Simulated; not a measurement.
# C₂H₂ClF₂I: single points with varied inputs, part 2 of 2

Gaussian basis; the settings change from run to run.

## 7. BLYP/ANO-RCC-VTZP

in.yaml

```yaml
crystal:
  periodic: [false, false, false]
  atoms:
    - {symbol: F, position_ang: [0.351275, -1.004339, 1.430794]}
    - {symbol: C, position_ang: [0.682849, -0.334517, 0.306907]}
    - {symbol: F, position_ang: [1.282331, -1.218779, -0.520627]}
    - {symbol: C, position_ang: [-0.578304, 0.191025, -0.360589]}
    - {symbol: Cl, position_ang: [-0.162298, 0.993352, -1.864487]}
    - {symbol: I, position_ang: [-1.623629, 1.489807, 0.977992]}
    - {symbol: H, position_ang: [1.391832, 0.461225, 0.552598]}
    - {symbol: H, position_ang: [-1.251956, -0.634774, -0.578387]}
basis:
  gaussian: {orbitals: ANO-RCC-VTZP}
hamiltonian: {xc: {name: BLYP}}
output: {forces: true}
```

The run is started by

```sh
$ dft run in.yaml --threads 4 --pin off --events-out ev --progress --plain --max-ram 10444MiB
```

Standard output (excerpt; [...] marks lines left out):

```text
Functional definition: BLYP
  name "BLYP"
  cite "Becke, Phys. Rev. A 38, 3098 (1988) doi:10.1103/PhysRevA.38.3098"
  cite "Lee, Yang & Parr, Phys. Rev. B 37, 785 (1988) doi:10.1103/PhysRevB.37.785"
[...]
1897 factors; their error is unknown
[...]
mean field -213742.76183480 eV, -7854.9016173815 hartree, gradient 2.7e-5 eV, S^2 0.000000; 0 other end points of the search recorded, 0 dependent functions left out
[...]
reference -213742.76222681 eV, -7854.9016317873 hartree; 51, 51 occupied and 199, 199 virtual orbitals, 1897 factors
Total energy: -213742.76222681 eV, -7854.9016317873 hartree
Relativity: scalar
Atom 0 at     0.351275    -1.004339     1.430794 Å, force    -0.245650    -0.613886     1.066513 eV/Å
Atom 1 at     0.682849    -0.334517     0.306907 Å, force     0.057502     0.937574    -0.067027 eV/Å
Atom 2 at     1.282331    -1.218779    -0.520627 Å, force     0.620513    -0.813975    -0.748218 eV/Å
Atom 3 at    -0.578304     0.191025    -0.360589 Å, force    -0.191225    -0.456202     0.079344 eV/Å
Atom 4 at    -0.162298     0.993352    -1.864487 Å, force     0.196020     0.415067    -0.898505 eV/Å
Atom 5 at    -1.623629     1.489807     0.977992 Å, force    -0.488232     0.511603     0.544742 eV/Å
Atom 6 at     1.391832     0.461225     0.552598 Å, force     0.118836     0.105177     0.044658 eV/Å
Atom 7 at    -1.251956    -0.634774    -0.578387 Å, force    -0.067763    -0.085358    -0.021507 eV/Å
Dipole moment:    -0.070119     0.119690     0.022021 e Å
```

It took 10 s on 4 threads of Arm Neoverse V1, shared host; peak memory 0.63 GiB.

Largest force 1.268 eV/Å, dipole 0.67 D.

## 8. wB97X-V/def2-SVP

Edit in.yaml of step 7 so:

```diff
@@ -12,4 +12,4 @@
 basis:
-  gaussian: {orbitals: ANO-RCC-VTZP}
-hamiltonian: {xc: {name: BLYP}}
+  gaussian: {orbitals: def2-SVP}
+hamiltonian: {xc: {name: wB97X-V}}
 output: {forces: true}
```

The command is unchanged.

Standard output (excerpt; [...] marks lines left out):

```text
Functional definition: wB97X-V
  name "wB97X-V"
  cite "Mardirossian & Head-Gordon, Phys. Chem. Chem. Phys. 16, 9904 (2014) doi:10.1039/C3CP54374A"
  cite "Becke, J. Chem. Phys. 107, 8554 (1997) doi:10.1063/1.475007"
  cite "Vydrov & Van Voorhis, J. Chem. Phys. 133, 244103 (2010) doi:10.1063/1.3521275"
[...]
      + integral(e_c_pw_opposite_spin*poly(b97_u_opposite, cos0, cos1)) + vv10(b, c)
1150 factors; integrals over basis functions are off by at most 1.2e-3 eV
239 factors; integrals over basis functions are off by at most 4.3e-6 eV
[...]
mean field -28149.26090395 eV, -1034.4662579658 hartree, gradient 2.0e-5 eV, S^2 0.000000; 0 other end points of the search recorded, 0 dependent functions left out
[...]
reference -28149.26090271 eV, -1034.4662579203 hartree; 37, 37 occupied and 73, 73 virtual orbitals, 1150 factors
Total energy: -28149.26090271 eV, -1034.4662579203 hartree
Atom 0 at     0.351275    -1.004339     1.430794 Å, force    -0.076223     0.026884     0.082545 eV/Å
Atom 1 at     0.682849    -0.334517     0.306907 Å, force     0.021297    -0.527119     0.007025 eV/Å
Atom 2 at     1.282331    -1.218779    -0.520627 Å, force    -0.004879     0.033154    -0.105407 eV/Å
Atom 3 at    -0.578304     0.191025    -0.360589 Å, force     0.052808     0.307134     0.132554 eV/Å
Atom 4 at    -0.162298     0.993352    -1.864487 Å, force     0.063204     0.094000    -0.195406 eV/Å
Atom 5 at    -1.623629     1.489807     0.977992 Å, force    -0.091689     0.087405     0.064965 eV/Å
Atom 6 at     1.391832     0.461225     0.552598 Å, force     0.219548     0.319864     0.064386 eV/Å
Atom 7 at    -1.251956    -0.634774    -0.578387 Å, force    -0.184065    -0.341322    -0.050662 eV/Å
Dipole moment:    -0.070273     0.115398     0.037056 e Å
```

Run time: 7 s. Hardware: 4 threads of Arm Neoverse V1, shared host; peak memory 0.36 GiB.

Largest force 0.528 eV/Å, dipole 0.67 D.

## 9. r2SCAN/def2-TZVPP

Options: coordinates scaled by 1.05, high accuracy, the search for lower states set to light.

in.yaml

```yaml
crystal:
  periodic: [false, false, false]
  atoms:
    - {symbol: F, position_ang: [0.368839, -1.054556, 1.502333]}
    - {symbol: C, position_ang: [0.716991, -0.351243, 0.322253]}
    - {symbol: F, position_ang: [1.346447, -1.279718, -0.546659]}
    - {symbol: C, position_ang: [-0.607219, 0.200576, -0.378619]}
    - {symbol: Cl, position_ang: [-0.170413, 1.043020, -1.957711]}
    - {symbol: I, position_ang: [-1.704811, 1.564297, 1.026891]}
    - {symbol: H, position_ang: [1.461423, 0.484286, 0.580228]}
    - {symbol: H, position_ang: [-1.314554, -0.666512, -0.607307]}
basis:
  gaussian: {orbitals: def2-TZVPP}
hamiltonian: {xc: {name: r2SCAN}}
accuracy: high
scf: {lower_state_search: light}
output: {forces: true}
```

Launched as before.

Standard output (excerpt; [...] marks lines left out):

```text
Functional definition: r2SCAN
  name "r2SCAN"
  cite "Furness, Kaplan, Ning, Perdew & Sun, J. Phys. Chem. Lett. 11, 8208 (2020) doi:10.1021/acs.jpclett.0c02405"
  cite "Furness, Kaplan, Ning, Perdew & Sun, J. Phys. Chem. Lett. 11, 9248 (2020) doi:10.1021/acs.jpclett.0c03077"
  parent r2scan
[...]
4266 factors; integrals over basis functions are off by at most 3.9e-8 eV
[...]
mean field -28165.98776186 eV, -1035.0809586561 hartree, gradient 5.0e-8 eV, S^2 0.000000; 0 other end points of the search recorded, 0 dependent functions left out
[...]
reference -28165.98776254 eV, -1035.0809586813 hartree; 37, 37 occupied and 207, 207 virtual orbitals, 4266 factors
Total energy: -28165.98776254 eV, -1035.0809586813 hartree
Atom 0 at     0.368839    -1.054556     1.502333 Å, force     0.471859     1.056338    -1.966717 eV/Å
Atom 1 at     0.716991    -0.351243     0.322253 Å, force     0.140107    -0.104362     0.044246 eV/Å
Atom 2 at     1.346447    -1.279718    -0.546659 Å, force    -1.101154     1.393654     1.375808 eV/Å
Atom 3 at    -0.607219     0.200576    -0.378619 Å, force     0.217734    -0.887086    -0.071636 eV/Å
Atom 4 at    -0.170413     1.043020    -1.957711 Å, force    -0.309592    -0.733084     1.418496 eV/Å
Atom 5 at    -1.704811     1.564297     1.026891 Å, force     0.646072    -0.713097    -0.728445 eV/Å
Atom 6 at     1.461423     0.484286     0.580228 Å, force    -1.035172    -1.311600    -0.339860 eV/Å
Atom 7 at    -1.314554    -0.666512    -0.607307 Å, force     0.970147     1.299238     0.268108 eV/Å
Dipole moment:    -0.077980     0.141223     0.030765 e Å
```

It took 27 s on 4 threads of Arm Neoverse V1, shared host; peak memory 1.6 GiB.

Largest force 2.282 eV/Å, dipole 0.79 D.

## 10. r2SCAN0/def2-TZVPD

This run has atoms shaken by 0.08 Å, high accuracy, the search for lower states set to full.

in.yaml

```yaml
crystal:
  periodic: [false, false, false]
  atoms:
    - {symbol: F, position_ang: [0.500227, -1.015127, 1.350889]}
    - {symbol: C, position_ang: [0.622519, -0.404322, 0.306483]}
    - {symbol: F, position_ang: [1.201307, -1.269216, -0.531369]}
    - {symbol: C, position_ang: [-0.586728, 0.109862, -0.451233]}
    - {symbol: Cl, position_ang: [-0.220125, 0.941026, -1.949345]}
    - {symbol: I, position_ang: [-1.610448, 1.404596, 0.992285]}
    - {symbol: H, position_ang: [1.323160, 0.422078, 0.557206]}
    - {symbol: H, position_ang: [-1.276711, -0.618820, -0.658830]}
basis:
  gaussian: {orbitals: def2-TZVPD}
hamiltonian: {xc: {name: r2SCAN0}}
accuracy: high
scf: {lower_state_search: full}
output: {forces: true}
```

Same command.

Standard output (excerpt; [...] marks lines left out):

```text
Functional definition: r2SCAN0
  name "r2SCAN0"
  cite "Bursch, Neugebauer, Ehlert & Grimme, J. Chem. Phys. 156, 134105 (2022) doi:10.1063/5.0086040"
  cite "Furness, Kaplan, Ning, Perdew & Sun, J. Phys. Chem. Lett. 11, 8208 (2020) doi:10.1021/acs.jpclett.0c02405"
  cite "Furness, Kaplan, Ning, Perdew & Sun, J. Phys. Chem. Lett. 11, 9248 (2020) doi:10.1021/acs.jpclett.0c03077"
  parent r2scan
[...]
4573 factors; integrals over basis functions are off by at most 3.7e-9 eV
[...]
mean field -28163.91291475 eV, -1035.0047094311 hartree, gradient 6.2e-8 eV, S^2 0.000000; 0 other end points of the search recorded, 0 dependent functions left out
[...]
reference -28163.91291614 eV, -1035.0047094823 hartree; 37, 37 occupied and 240, 240 virtual orbitals, 4573 factors
Total energy: -28163.91291614 eV, -1035.0047094823 hartree
Atom 0 at     0.500227    -1.015127     1.350889 Å, force    -2.526318    -3.611456     6.342154 eV/Å
Atom 1 at     0.622519    -0.404322     0.306483 Å, force     2.687749     4.317628    -5.038847 eV/Å
Atom 2 at     1.201307    -1.269216    -0.531369 Å, force     0.978826    -0.748826    -1.461205 eV/Å
Atom 3 at    -0.586728     0.109862    -0.451233 Å, force     0.310356     2.165958     1.476612 eV/Å
Atom 4 at    -0.220125     0.941026    -1.949345 Å, force     0.259330    -0.220325     0.502904 eV/Å
Atom 5 at    -1.610448     1.404596     0.992285 Å, force     0.047779    -0.129498    -0.373568 eV/Å
Atom 6 at     1.323160     0.422078     0.557206 Å, force    -0.250506     0.067523    -1.002953 eV/Å
Atom 7 at    -1.276711    -0.618820    -0.658830 Å, force    -1.507215    -1.841004    -0.445098 eV/Å
Dipole moment:    -0.077123     0.035747     0.053116 e Å
```

Wall time 50 s (4 threads of Arm Neoverse V1, shared host); peak memory 2.6 GiB.

Largest force 7.723 eV/Å, dipole 0.48 D.

## 11. All runs side by side

| level | charge | multiplicity | geometry | functions | energy (eV) | time |
| --- | --- | --- | --- | --- | --- | --- |
| B2PLYP/def2-TZVPD | -1 | 2 | relaxed | 277 | -28154.812 | 31 s |
| wB97X/ANO-RCC-VTZP | 0 | 1 | relaxed | 250 | -213743.011 | 4 min |
| wB97M-V/def2-mTZVPP | 0 | 1 | shaken | 159 | -28160.098 | 10 s |
| HSE06/def2-mTZVPP | 0 | 1 | shaken | 159 | -28152.512 | 12 s |
| B2PLYP/def2-TZVPP | 0 | 1 | relaxed | 244 | -28154.684 | 22 s |
| BLYP/ANO-RCC-VTZP | 0 | 1 | relaxed | 250 | -213742.762 | 10 s |
| wB97X-V/def2-SVP | 0 | 1 | relaxed | 110 | -28149.261 | 7 s |
| r2SCAN/def2-TZVPP | 0 | 1 | scaled | 244 | -28165.988 | 27 s |
| r2SCAN0/def2-TZVPD | 0 | 1 | shaken | 277 | -28163.913 | 50 s |

## 12. What came out

This closing draws on all 2 parts.

| quantity | value |
| --- | --- |
| runs | 9 |
| quickest | wB97X-V/def2-SVP, 7 s |
| slowest | wB97X/ANO-RCC-VTZP, 4 min |
| spread of total energies, same state and geometry | 185593.7 eV |
| dipole, same state and geometry | 0.67 to 0.70 D |

**Reading.** wB97X/ANO-RCC-VTZP took 34 times as long as wB97X-V/def2-SVP. The jobs differ in tasks and options as well as level. Total energies at one charge and spin differ by 185594 eV between levels, so only differences within one level mean anything. Some of these runs are scalar-relativistic and others not, which shifts the totals of all-electron atoms past neon by eV; core potentials, where a basis has them, take the core out of the total altogether. At the PBE0-D4/def2-TZVP geometry and in the same state, runs without warnings or point charges leave forces up to 1.27 eV/Å (BLYP/ANO-RCC-VTZP), against 9.4 eV/Å where the atoms were moved. At that geometry and state the dipole changes by 4 % between the lowest and highest value.
